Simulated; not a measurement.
# Na on Al (Aluminum) (100), part 3 of 4

The task, for Al (Aluminum): prepare the clean (100) slab, then compare the adsorption sites of Na.

DFT PBE+D3(BJ), scalar-relativistic, plane waves, PAW. The steps go on from the part before.

### 5 Na put at a bridge (Al-Al) site

File input.yaml:

```yaml
crystal:
  lattice:
    - [3.9827327097, 0.0, 0.0]
    - [0.0, 3.9827327097, 0.0]
    - [0.0, 0.0, 24.9740990645]
  atoms:
    - { symbol: Al, position: [0.0, 0.5, 0.3403526181] }
    - { symbol: Al, position: [0.5, 0.0, 0.3403526181] }
    - { symbol: Al, position: [0.5, 0.5, 0.420089883] }
    - { symbol: Al, position: [0.0, 0.0, 0.420089883] }
    - { symbol: Al, position: [0.0, 0.5, 0.5026554454] }
    - { symbol: Al, position: [0.5, 0.0, 0.5026554454] }
    - { symbol: Al, position: [0.5, 0.5, 0.5847148879] }
    - { symbol: Al, position: [0.0, 0.0, 0.5847148879] }
    - { symbol: Na, position: [0.25, 0.75, 0.6856194288] }
basis:
  ecutwfc: 420
kpoints:
  mp_grid: { grid: [7, 7, 1] }
hamiltonian:
  xc: pbe
  dispersion: d3bj
scf:
  occupations: { method: gaussian, width: 0.1 }
output:
  forces: true
  eigenvalues: true
  write_density: true
  write_potential: true
  elf: true
  volumetric_format: npy
relax:
  adjacent_minimum: "off"
  f_tol: 0.03
  max_steps: 70
  constraints: [{ sites: [0, 1, 2, 3] }]
efield:
  axis: 3
  dipole_correction: true
```

Run with:

```sh
$ dft run input.yaml --threads 1 --pin off --max-ram 2560MiB --backend cpu --events-out ev --progress --plain --runs-dir out
```

What it wrote:

```text
Warning: RAYON_NUM_THREADS=1 ignored (pool sized by the plan → 1); use --threads N
Engine: dft, x86_64-unknown-linux-gnu
Pseudopotentials: kind: paw
Pseudopotential: Al, paw, valence charge 3, recommended cutoff 420 eV (normal), Al.paw
Pseudopotential: Na, paw, valence charge 9, recommended cutoff 420 eV (normal), Na.paw
Functional definition: PBE
  parameter kappa = 0.804
  parameter beta = 0.06672455060314922
  exchange = pbe_x(kappa = kappa, mu = beta*pi^2/3)
  correlation = pbe_c(beta = beta)
Crystal: 9 atoms, lattice volume = 396.143 Å³
Basis set: ecut = 420 eV, 7747 PW (Γ), exchange–correlation on 54×54×360 points (8 copies of the dense FFT grid, shifted against one another)
Bands: 26, of which v1, the nominal top of the filled ones, is band 17 counted from 1 (16 counted from 0)
Symmetry: 4 space group operations
Space group: Cmm2 (ITA 35), of the structure as read, at distance tolerance 7.3e-5 Å
k-points: 16 of 49
Non-local potential: Al, projectors of the file, l = 0: 2, l = 1: 2, l = 2: 1
Non-local potential: Na, projectors of the file, l = 0: 3, l = 1: 2, l = 2: 1
PAW form: soft (Blöchl's): semilocal exchange-correlation on the pseudo side does not see the compensation charge
PAW one-centre angular grid: Al, 110 points (default); XC on 64 Gauss nodes
PAW one-centre angular grid: Na, 110 points (default); XC on 64 Gauss nodes
Initial density: superposition of atomic densities (neutral atoms: chi_scale 0, normalization atom), corrected by the library's trained network
Initial wavefunctions: pseudopotential atomic-orbital guess
Functional: x = pbe(κ = 0.804, μ = 0.2195149727645171), c = pbe(β = 0.06672455060314922)
SCF iter   1: F=—  HF=-5786.878697 eV  |F-HF|=—  |Δ(HF+E_count)|=         —  Δρ=1.22e-3  dr2=1.88e-1  ethr=1.77e-3  p=0.151 e·Å  D=6.88e-2 V/Å  ΔV_dip=-1.72 eV  dr2_dipole=8.15e-2  V_vac-E_F(+/−)=2.44/4.16 eV  ⟨swp⟩=11.3  Hψ=2810  notcnv=0
efield: sawtooth ramp at fractional position 0.9630 (placed from the atoms, in the widest stretch of the axis that holds none; the zero of the levels goes with the place), width 0.1000; the density the first Hamiltonian is built on has a dipole p = 0.151 e·Å; the dipole correction subtracts the counter field D = 6.88e-2 V/Å, which shifts the + side's vacuum level by -1.72 eV against the − side's; the planar-averaged density in the ramp window peaks in size at 4.4e-5 e/Å³
preconditioner: auto → LDOS  [metal: Δε(μ)=0.092 eV  Ē_g=6.065 eV  σ=0.100 eV  W_gap=0.43  n_scr=42 (ndim 8)  ℏωp=9.3 eV  f_vac=0.473  D(μ)=5.16/eV (n_scr^D=12)  β→1.0]
SCF iter   2: F=—  HF=-5786.873141 eV  |F-HF|=—  |Δ(HF+E_count)|=   5.56e-3  Δρ=3.69e-4  dr2=1.13e-2  ethr=5.70e-4  p=0.147 e·Å  D=6.73e-2 V/Å  ΔV_dip=-1.68 eV  dr2_dipole=5.14e-3  V_vac-E_F(+/−)=2.61/4.29 eV  ⟨swp⟩=1.9  Hψ=584  notcnv=0  defer=10
SCF iter   3: F=—  HF=-5786.872651 eV  |F-HF|=—  |Δ(HF+E_count)|=   4.90e-4  Δρ=1.45e-4  dr2=1.43e-3  ethr=3.43e-5  p=0.140 e·Å  D=6.38e-2 V/Å  ΔV_dip=-1.59 eV  dr2_dipole=7.00e-4  V_vac-E_F(+/−)=2.68/4.27 eV  ⟨swp⟩=1.3  Hψ=437  notcnv=0  defer=10
SCF iter   4: F=—  HF=-5786.872616 eV  |F-HF|=—  |Δ(HF+E_count)|=   3.44e-5  Δρ=3.89e-5  dr2=1.73e-4  ethr=4.33e-6  p=0.137 e·Å  D=6.26e-2 V/Å  ΔV_dip=-1.56 eV  dr2_dipole=8.03e-5  V_vac-E_F(+/−)=2.70/4.27 eV  ⟨swp⟩=2.2  Hψ=513  notcnv=0  defer=11
iter 5 did not close the SCF: its close was put off for the readings that it lacked (scf_convergence_deferred on its scf_iter line)
SCF iter   5: F=-5786.872575 eV  HF=-5786.872601 eV  |F-HF|=2.56e-5  |Δ(HF+E_count)|=   1.54e-5  Δρ=1.96e-5  dr2=1.82e-5  ethr=5.25e-7  p=0.135 e·Å  D=6.18e-2 V/Å  ΔV_dip=-1.54 eV  dr2_dipole=1.09e-5  V_vac-E_F(+/−)=2.73/4.27 eV  ⟨swp⟩=1.9  Hψ=454  notcnv=0  defer=11
SCF iter   6: F=-5786.872601 eV  HF=-5786.872602 eV  |F-HF|=9.95e-7  |Δ(HF+E_count)|=   8.39e-7  Δρ=6.03e-6  dr2=1.21e-6  ethr=5.52e-8  p=0.135 e·Å  D=6.16e-2 V/Å  ΔV_dip=-1.54 eV  dr2_dipole=2.40e-7  V_vac-E_F(+/−)=2.73/4.27 eV  ⟨swp⟩=19.9  Hψ=4023  notcnv=0
SCF 1 converged in 6 iterations: F = -5786.872601 eV  dr2 = 1.21e-6
relax step   1: F+E_penalty+E_count = -5786.87260052 eV  Δ(F+E_penalty+E_count) = +0.000e0 eV  max|allowed force component| = 3.733e-1 eV/Å  Δτ_max = 0.0000 Å  (6 SCF iters, dr2 threshold 2.25e-5 eV, accepted)
Initial density: handed on by an earlier stage of this run
Initial wavefunctions: those handed on with the density
iter 1 solved again at ethr=1.71e-5 eV; its pass at ethr=3.10e-3 eV (dr2=5.64e-3 eV) is discarded
SCF iter   1: F=—  HF=-5786.897951 eV  |F-HF|=—  |Δ(HF+E_count)|=         —  Δρ=6.69e-4  dr2=6.22e-3  ethr=1.71e-5  p=0.135 e·Å  D=6.16e-2 V/Å  ΔV_dip=-1.54 eV  dr2_dipole=4.86e-5  V_vac-E_F(+/−)=2.73/4.27 eV  ⟨swp⟩=2.5  Hψ=1506  notcnv=0  defer=32
efield: sawtooth ramp at fractional position 0.9630 (handed on by an earlier solve), width 0.1000; the density the first Hamiltonian is built on has a dipole p = 0.135 e·Å; the dipole correction subtracts the counter field D = 6.16e-2 V/Å, which shifts the + side's vacuum level by -1.54 eV against the − side's; the planar-averaged density in the ramp window peaks in size at 8.1e-6 e/Å³
preconditioner: auto → LDOS  [insulator: Δε(μ)=0.115 eV  Ē_g=6.113 eV  σ=0.100 eV  W_gap=0.57  n_scr=42 (ndim 8)  ℏωp=9.3 eV  f_vac=0.469  D(μ)=3.47/eV (n_scr^D=10)  ε∞_Penn≈3.3  β→1.0]
SCF iter   2: F=—  HF=-5786.896532 eV  |F-HF|=—  |Δ(HF+E_count)|=   1.42e-3  Δρ=4.26e-4  dr2=2.33e-3  ethr=1.71e-5  p=0.134 e·Å  D=6.14e-2 V/Å  ΔV_dip=-1.53 eV  dr2_dipole=2.14e-5  V_vac-E_F(+/−)=2.74/4.27 eV  ⟨swp⟩=2.1  Hψ=602  notcnv=0  defer=32
SCF iter   3: F=—  HF=-5786.896153 eV  |F-HF|=—  |Δ(HF+E_count)|=   3.79e-4  Δρ=6.32e-5  dr2=3.28e-5  ethr=7.06e-6  p=0.134 e·Å  D=6.13e-2 V/Å  ΔV_dip=-1.53 eV  dr2_dipole=7.24e-7  V_vac-E_F(+/−)=2.74/4.27 eV  ⟨swp⟩=2.0  Hψ=542  notcnv=0  defer=32
SCF iter   4: F=-5786.896150 eV  HF=-5786.896151 eV  |F-HF|=1.03e-6  |Δ(HF+E_count)|=   1.78e-6  Δρ=1.17e-5  dr2=1.91e-6  ethr=2.64e-8  p=0.134 e·Å  D=6.12e-2 V/Å  ΔV_dip=-1.53 eV  dr2_dipole=7.75e-8  V_vac-E_F(+/−)=2.74/4.27 eV  ⟨swp⟩=21.4  Hψ=4689  notcnv=0
SCF 2 converged in 4 iterations: F = -5786.896150 eV  dr2 = 1.91e-6
  Residual-converged pass: ⟨swp⟩=1.1  Hψ=481  notcnv=0  max |occ|·‖R‖ = 6.9e-9 eV (tolerance 1.0e-8 eV)  dr2=1.91e-6  dr2_onsite=1.23e-8  max |Δocc| = 1.6e-10
relax step   2: F+E_penalty+E_count = -5786.89614997 eV  Δ(F+E_penalty+E_count) = -2.355e-2 eV  max|allowed force component| = 2.073e-1 eV/Å  Δτ_max = 0.0410 Å  (4 SCF iters, dr2 threshold 8.71e-6 eV, accepted)
SCF iter   1: F=—  HF=-5786.907289 eV  |F-HF|=—  |Δ(HF+E_count)|=         —  Δρ=5.10e-4  dr2=1.07e-2  ethr=3.99e-4  p=0.134 e·Å  D=6.12e-2 V/Å  ΔV_dip=-1.53 eV  dr2_dipole=4.23e-4  V_vac-E_F(+/−)=2.74/4.27 eV  ⟨swp⟩=3.5  Hψ=1087  notcnv=0  defer=28
efield: sawtooth ramp at fractional position 0.9630 (handed on by an earlier solve), width 0.1000; the density the first Hamiltonian is built on has a dipole p = 0.134 e·Å; the dipole correction subtracts the counter field D = 6.12e-2 V/Å, which shifts the + side's vacuum level by -1.53 eV against the − side's; the planar-averaged density in the ramp window peaks in size at 1.3e-5 e/Å³
preconditioner: auto → LDOS  [metal: Δε(μ)=0.037 eV  Ē_g=6.095 eV  σ=0.100 eV  W_gap=0.21  n_scr=42 (ndim 8)  ℏωp=9.3 eV  f_vac=0.465  D(μ)=4.33/eV (n_scr^D=10)  β→1.0]
SCF iter   2: F=—  HF=-5786.906391 eV  |F-HF|=—  |Δ(HF+E_count)|=   8.99e-4  Δρ=1.71e-4  dr2=2.04e-3  ethr=3.26e-5  p=0.133 e·Å  D=6.07e-2 V/Å  ΔV_dip=-1.52 eV  dr2_dipole=1.22e-3  V_vac-E_F(+/−)=2.77/4.28 eV  ⟨swp⟩=1.5  Hψ=552  notcnv=0  defer=28
SCF iter   3: F=—  HF=-5786.906294 eV  |F-HF|=—  |Δ(HF+E_count)|=   9.65e-5  Δρ=6.53e-5  dr2=6.39e-5  ethr=6.18e-6  p=0.131 e·Å  D=6.00e-2 V/Å  ΔV_dip=-1.50 eV  dr2_dipole=3.88e-7  V_vac-E_F(+/−)=2.77/4.27 eV  ⟨swp⟩=2.0  Hψ=479  notcnv=0  defer=28
SCF iter   4: F=—  HF=-5786.906283 eV  |F-HF|=—  |Δ(HF+E_count)|=   1.11e-5  Δρ=1.67e-5  dr2=9.21e-6  ethr=1.93e-7  p=0.131 e·Å  D=6.00e-2 V/Å  ΔV_dip=-1.50 eV  dr2_dipole=1.97e-7  V_vac-E_F(+/−)=2.78/4.27 eV  ⟨swp⟩=2.1  Hψ=582  notcnv=0  defer=28
SCF iter   5: F=-5786.906282 eV  HF=-5786.906283 eV  |F-HF|=4.56e-7  |Δ(HF+E_count)|=   3.05e-8  Δρ=4.45e-6  dr2=5.92e-7  ethr=8.14e-9  p=0.131 e·Å  D=6.00e-2 V/Å  ΔV_dip=-1.50 eV  dr2_dipole=1.47e-7  V_vac-E_F(+/−)=2.77/4.27 eV  ⟨swp⟩=20.1  Hψ=3893  notcnv=0
WARN: efield: at this solve's end the planar-averaged density reaches 1.36e-5 e/Å³ inside the ramp window [0.9229, 0.1030] (bound 1e-5 e/Å³); by the running means of the window's planes the mean density over a ramp is at most 1.09e-5 e/Å³, which is held to the bound (the quickstart, § The vacuum guard, A window that rings); the window's nearer edge stands 5.80 Å from this solve's nearest atom along the axis. Its work functions, free energy, forces, stress, dipole, levels and responses can be off, and this figure does not tell by how much. A short vacuum, a low `basis.ecutwfc` or `basis.ecutrho_ratio` and negative occupations (`scf.occupations.method`) can put density there. See the manual's quickstart, § The vacuum guard
SCF 3 converged in 5 iterations: F = -5786.906282 eV  dr2 = 5.92e-7
relax step   3: F+E_penalty+E_count = -5786.90628246 eV  Δ(F+E_penalty+E_count) = -1.013e-2 eV  max|allowed force component| = 4.840e-2 eV/Å  Δτ_max = 0.0856 Å  (5 SCF iters, dr2 threshold 2.69e-6 eV, accepted)
SCF iter   1: F=—  HF=-5786.907230 eV  |F-HF|=—  |Δ(HF+E_count)|=         —  Δρ=1.92e-4  dr2=1.46e-3  ethr=4.47e-5  p=0.131 e·Å  D=6.00e-2 V/Å  ΔV_dip=-1.50 eV  dr2_dipole=1.46e-4  V_vac-E_F(+/−)=2.78/4.27 eV  ⟨swp⟩=2.6  Hψ=934  notcnv=0  defer=33
efield: sawtooth ramp at fractional position 0.9630 (handed on by an earlier solve), width 0.1000; the density the first Hamiltonian is built on has a dipole p = 0.131 e·Å; the dipole correction subtracts the counter field D = 6.00e-2 V/Å, which shifts the + side's vacuum level by -1.50 eV against the − side's; the planar-averaged density in the ramp window peaks in size at 1.4e-5 e/Å³
preconditioner: auto → LDOS  [metal: Δε(μ)=0.043 eV  Ē_g=6.098 eV  σ=0.100 eV  W_gap=0.24  n_scr=42 (ndim 8)  ℏωp=9.3 eV  f_vac=0.464  D(μ)=4.21/eV (n_scr^D=10)  β→1.0]
SCF iter   2: F=—  HF=-5786.907067 eV  |F-HF|=—  |Δ(HF+E_count)|=   1.63e-4  Δρ=6.38e-5  dr2=2.36e-4  ethr=4.43e-6  p=0.131 e·Å  D=5.97e-2 V/Å  ΔV_dip=-1.49 eV  dr2_dipole=1.18e-4  V_vac-E_F(+/−)=2.79/4.28 eV  ⟨swp⟩=1.4  Hψ=552  notcnv=0  defer=33
SCF iter   3: F=—  HF=-5786.907054 eV  |F-HF|=—  |Δ(HF+E_count)|=   1.34e-5  Δρ=3.10e-5  dr2=1.40e-5  ethr=7.15e-7  p=0.130 e·Å  D=5.95e-2 V/Å  ΔV_dip=-1.49 eV  dr2_dipole=4.24e-7  V_vac-E_F(+/−)=2.79/4.28 eV  ⟨swp⟩=2.2  Hψ=515  notcnv=0  defer=33
SCF iter   4: F=—  HF=-5786.907074 eV  |F-HF|=—  |Δ(HF+E_count)|=   2.01e-5  Δρ=5.24e-6  dr2=4.75e-7  ethr=4.23e-8  p=0.130 e·Å  D=5.95e-2 V/Å  ΔV_dip=-1.49 eV  dr2_dipole=4.92e-8  V_vac-E_F(+/−)=2.79/4.28 eV  ⟨swp⟩=2.1  Hψ=579  notcnv=0  defer=33
SCF iter   5: F=-5786.907074 eV  HF=-5786.907074 eV  |F-HF|=2.75e-9  |Δ(HF+E_count)|=   6.64e-8  Δρ=1.54e-6  dr2=4.52e-8  ethr=3.03e-10  p=0.130 e·Å  D=5.95e-2 V/Å  ΔV_dip=-1.49 eV  dr2_dipole=5.26e-9  V_vac-E_F(+/−)=2.79/4.28 eV  ⟨swp⟩=18.9  Hψ=3585  notcnv=0
WARN: efield: at this solve's end the planar-averaged density reaches 1.39e-5 e/Å³ inside the ramp window [0.9229, 0.1030] (bound 1e-5 e/Å³); by the running means of the window's planes the mean density over a ramp is at most 1.13e-5 e/Å³, which is held to the bound (the quickstart, § The vacuum guard, A window that rings); the window's nearer edge stands 5.77 Å from this solve's nearest atom along the axis. Its work functions, free energy, forces, stress, dipole, levels and responses can be off, and this figure does not tell by how much. A short vacuum, a low `basis.ecutwfc` or `basis.ecutrho_ratio` and negative occupations (`scf.occupations.method`) can put density there. See the manual's quickstart, § The vacuum guard
SCF 4 converged in 5 iterations: F = -5786.907074 eV  dr2 = 4.52e-8
relax step   4: F+E_penalty+E_count = -5786.90707384 eV  Δ(F+E_penalty+E_count) = -7.914e-4 eV  max|allowed force component| = 5.229e-3 eV/Å  Δτ_max = 0.0313 Å  (5 SCF iters, accepted)
WARN: The input density's exchange-correlation potential varies sharply where the density is thin. Do not read a vacuum level from v_tot or v_xc, or from such a field of the output density. On a cell that repeats whose density bears no net charge and no dipole along the vacuum's axis use v_es (v_loc + v_h of the components); under efield.dipole_correction with no amplitude use v_es + v_field, which holds any external_charges[].barrier, or the levels of the report's work_function block, which leave it out; under a non-zero efield.amplitude the vacuum is tilted and has no level; on a cell that repeats and bears such a dipole with no correction it is tilted too, and efield.dipole_correction with no amplitude gives each side of its ramp a level where efield: is served; in a cell that repeats whose density bears a net charge (total_charge, or a fill off its count) it is curved and has none; of a slab under crystal.periodic whose density bears no net charge use v_es, which has a level on each side, short of where the two are joined; of another it falls or rises all the way out and has none; of a slab beside external_charges read slab_vacuum_level instead, which it has where they leave it neutral. The grid or the basis barely resolves most such structure, and the values can differ between equally converged runs; as a rule a tighter scf.convergence.dr2_threshold does not remove it. Where the density itself ripples (under the LDA too) a higher basis.ecutwfc lessens it. The files hold the spikes' plane waves up to the density's cutoff. Files: v_tot and the like, and their columns of v_z.tsv (output.write_potential); v_xc and the like, and their columns of v_comp_z.tsv (output.write_potential_components); where files of the output density stand in their place, no point of their own thin density is over the threshold below, and this is of outcome.potential() and, of a run that writes arrays (npy), the arrays of these names. Measured: with its Gaussian average of σ = 0.25 Å subtracted twice, the exchange-correlation potential is over 0.1 eV at 1 of the grid points where the equally averaged density (valence and model cores) is under 1e-3 e/Å³, and 0.103 eV at the most among them, at an averaged density of 6.4e-8 e/Å³. See output.write_potential in the manual, Limitations
SCF converged after 5 iterations
Free energy (F): -5786.907074 eV
Harris-Foulkes:  -5786.907074 eV  (|F-HF|=2.75e-9)
Internal energy: -5786.886314 eV  (E = F + TS)
E sigma→0 (E₀):  -5786.896694 eV
Entropy (-TS):   -0.020760 eV (-2.307 meV/atom)
Fermi energy:    0.839948 eV
Dipole field:    D = 0.059434 V/Å  (p = 0.130114 e·Å, saw-weighted, corrected)
Work function:   Φ+ = 2.7913 eV   Φ− = 4.2758 eV
Levels:          The Fermi level and band energies are counted from a zero that moves with the ramp; work functions are not
Vacuum region:   at the solve's end the planar-averaged density reaches 1.39e-5 e/Å³ inside the ramp window [0.9229, 0.1030] (bound 1e-5 e/Å³); by the running means of the window's planes the mean density over a ramp is at most 1.13e-5 e/Å³, which is held to the bound (the quickstart, § The vacuum guard, A window that rings)
--- Per-component energies (eV) ---
  E_band       = -332.543116
  E_kinetic    = 296.270394
  E_local      = -9242.192701  (includes V_loc(G=0)·N_el)
  E_nonlocal   = 199.483493
  E_hartree    = 4379.778192
  E_xc         = -352.396194
  E_vxc        = -275.736092  (∫ρ·V_xc dr)
  E_paw        = -4001.973536  (= ΣΔE_a)
  E_vpaw       = -69.355584  (= ΣTr[D̂ρ^β])
  E_aug_tail   = -0.000048  (compensation charges beyond the density's cutoff)
  E_efield     = 0.003867  (sawtooth field / dipole correction)
  E_vefield    = -0.566740  (∫n·V_field dr)
  E_ewald      = 2936.350961
  E_disp       = -2.210741  (pairwise vdW)
  E_smearing   = -0.020760  (= −TS)
  E_closure    = 0.000000  (closes the sum)
  Σ components = -5786.907074   (vs F -5786.907074, Δ=0.00e0)
--- Forces (eV/Å), atoms counted from 1 ---
  atom   1  Al    -0.00084127    -0.00084127    -0.19818747
  atom   2  Al     0.00084127     0.00084127    -0.19818747
  atom   3  Al    -0.00435306     0.00435306     0.19460586
  atom   4  Al     0.00435306    -0.00435306     0.19460586
  atom   5  Al    -0.00037921    -0.00037921     0.00045937
  atom   6  Al     0.00037921     0.00037921     0.00045937
  atom   7  Al    -0.00053222     0.00053222     0.00522878
  atom   8  Al     0.00053222    -0.00053222     0.00522878
  atom   9  Na    -0.00000000     0.00000000    -0.00418116
  max |Σ_I F_I| component: 3.19e-5 eV/Å
--- Band table (eV; the first three rows and the last of 16) ---
  k-point 0: bands = ["-52.4797", "-24.3977", "-24.3953", "-24.3934", "-10.0030", "-8.7055", "-6.5329", "-3.8795", "-1.7510", "-1.6261", "-1.6240", "-0.4497", "-0.4421", "-0.2125", "-0.1892", "0.1089", "1.1388", "1.1574", "1.6101", "1.6267", "1.9729", "3.0644", "3.2815", "3.2870", "4.1438", "4.1786"]
  k-point 1: bands = ["-52.4797", "-24.3975", "-24.3964", "-24.3938", "-9.8133", "-8.5173", "-6.3466", "-3.6941", "-3.3684", "-2.1336", "-1.5680", "-1.4516", "-0.2727", "-0.0402", "0.0067", "0.2991", "1.2840", "1.7914", "1.9352", "2.1470", "2.4761", "3.0698", "3.4681", "3.5824", "4.3257", "4.3473"]
  k-point 2: bands = ["-52.4796", "-24.4000", "-24.3972", "-24.3938", "-9.2458", "-7.9542", "-5.7893", "-5.3422", "-4.0831", "-3.1399", "-1.9596", "-1.0297", "-0.9310", "0.2473", "0.4053", "0.8115", "0.8673", "1.8302", "2.3103", "2.6449", "2.7099", "2.7372", "3.8894", "3.9449", "3.9887", "4.4909"]
  k-point 15: bands = ["-52.4793", "-24.4030", "-24.4011", "-24.3960", "-6.6282", "-5.3617", "-5.3435", "-5.3339", "-4.0827", "-4.0645", "-4.0528", "-3.2216", "-2.8048", "-1.9937", "-1.9270", "-0.8619", "-0.4061", "0.6002", "0.7325", "1.2687", "2.2384", "2.7387", "2.9247", "3.4546", "4.0580", "4.5933"]
--- Relaxed structure (4 steps of the walk, 4 accepted, 0 SCFs on fresh bases) ---
  F+E_penalty+E_count = -5786.90707384 eV   max|allowed force component| = 5.229e-3 eV/Å
  atoms:
    - { symbol: Al, position: [0.0, 0.49999999999999994, 0.34035261809999995] }
    - { symbol: Al, position: [0.49999999999999994, 0.0, 0.34035261809999995] }
    - { symbol: Al, position: [0.49999999999999994, 0.49999999999999994, 0.420089883] }
    - { symbol: Al, position: [0.0, 0.0, 0.420089883] }
    - { symbol: Al, position: [0.0010096053741160994, 0.501009605374116, 0.5032480445905894] }
    - { symbol: Al, position: [0.4989903946258839, -0.0010096053741160994, 0.5032480445905894] }
    - { symbol: Al, position: [0.503365550614761, 0.4966344493852391, 0.5843280339068027] }
    - { symbol: Al, position: [-0.003365550614760911, 0.0033655506147609103, 0.5843280339068027] }
    - { symbol: Na, position: [0.24999999999999997, 0.7499999999999999, 0.6919399272019389] }
```

It took 17 s on 1 thread of AMD EPYC 9R05 (Zen 5), shared host; peak memory 0.57 GiB.

The steps of the relaxation:

| step | energy from step 1 (eV/cell) | largest force component (eV/Å) |
| --- | --- | --- |
| 1 | 0.0000 | 0.3733 |
| 2 | -0.0235 | 0.2073 |
| 3 | -0.0337 | 0.0484 |
| 4 | -0.0345 | 0.0052 |

Step 1 is the start.

From the log: work function 2.79 eV (top face), 4.28 eV (bottom face); dipole along +c 0.130 e·Å per cell.

The maps below are laid out on this run's own conventional cell (a, b, c = 5.632, 5.632, 24.974 Å).

Density in a lattice plane of the grid's cell (edges 5.63 and 24.97 Å, at 0.000 of the third edge), which holds Al and Na.

Values in e/Å³, 12 rows by 6 columns:
```
0.00 0.00 0.00 0.00 0.00 0.00
0.00 0.00 0.00 0.00 0.00 0.00
0.01 0.01 0.01 0.01 0.01 0.01
0.04 0.42 0.42 0.04 0.03 0.03
0.07 0.22 0.22 0.07 0.22 0.22
0.12 0.19 0.19 0.12 0.18 0.18
0.07 0.22 0.22 0.07 0.22 0.22
0.10 0.17 0.17 0.10 0.17 0.17
0.00 0.01 0.01 0.00 0.01 0.01
0.00 0.00 0.00 0.00 0.00 0.00
0.00 0.00 0.00 0.00 0.00 0.00
0.00 0.00 0.00 0.00 0.00 0.00
```
Columns run along the first of these edges and rows up along the second, over one cell in 6 and 12 even steps from the bottom left corner. Atoms in the plane (fractional): Al at (0.50, 0.42), Al at (0.00, 0.42), Al at (0.50, 0.58), Al at (1.00, 0.58), Na at (0.25, 0.69).

ELF in the same plane.

Values, 12 rows by 6 columns:
```
0.00 0.00 0.00 0.00 0.00 0.00
0.11 0.15 0.15 0.11 0.09 0.09
0.45 0.05 0.05 0.45 0.48 0.48
0.26 0.32 0.32 0.26 0.25 0.25
0.49 0.67 0.67 0.46 0.69 0.69
0.23 0.53 0.53 0.23 0.52 0.52
0.27 0.59 0.59 0.25 0.59 0.59
0.21 0.65 0.65 0.21 0.65 0.65
0.03 0.07 0.07 0.03 0.07 0.07
0.00 0.00 0.00 0.00 0.00 0.00
0.00 0.00 0.00 0.00 0.00 0.00
0.00 0.00 0.00 0.00 0.00 0.00
```
Columns run along the first of these edges and rows up along the second, over one cell in 6 and 12 even steps from the bottom left corner. Atoms in the plane (fractional): Al at (0.50, 0.42), Al at (0.00, 0.42), Al at (0.50, 0.58), Al at (1.00, 0.58), Na at (0.25, 0.69).

Both are smooth fields of the valence electrons: close to the nuclei they are not physical.

Outside the cores ELF peaks at 0.85 on the Al–Na line, 1.1 Å from Al; 0.82 beside Al, off the lines to its neighbours, 1.2 Å from Al; 0.81 on the Al–Al line, 1.1 Å from Al.

[end of part 3 of 4]
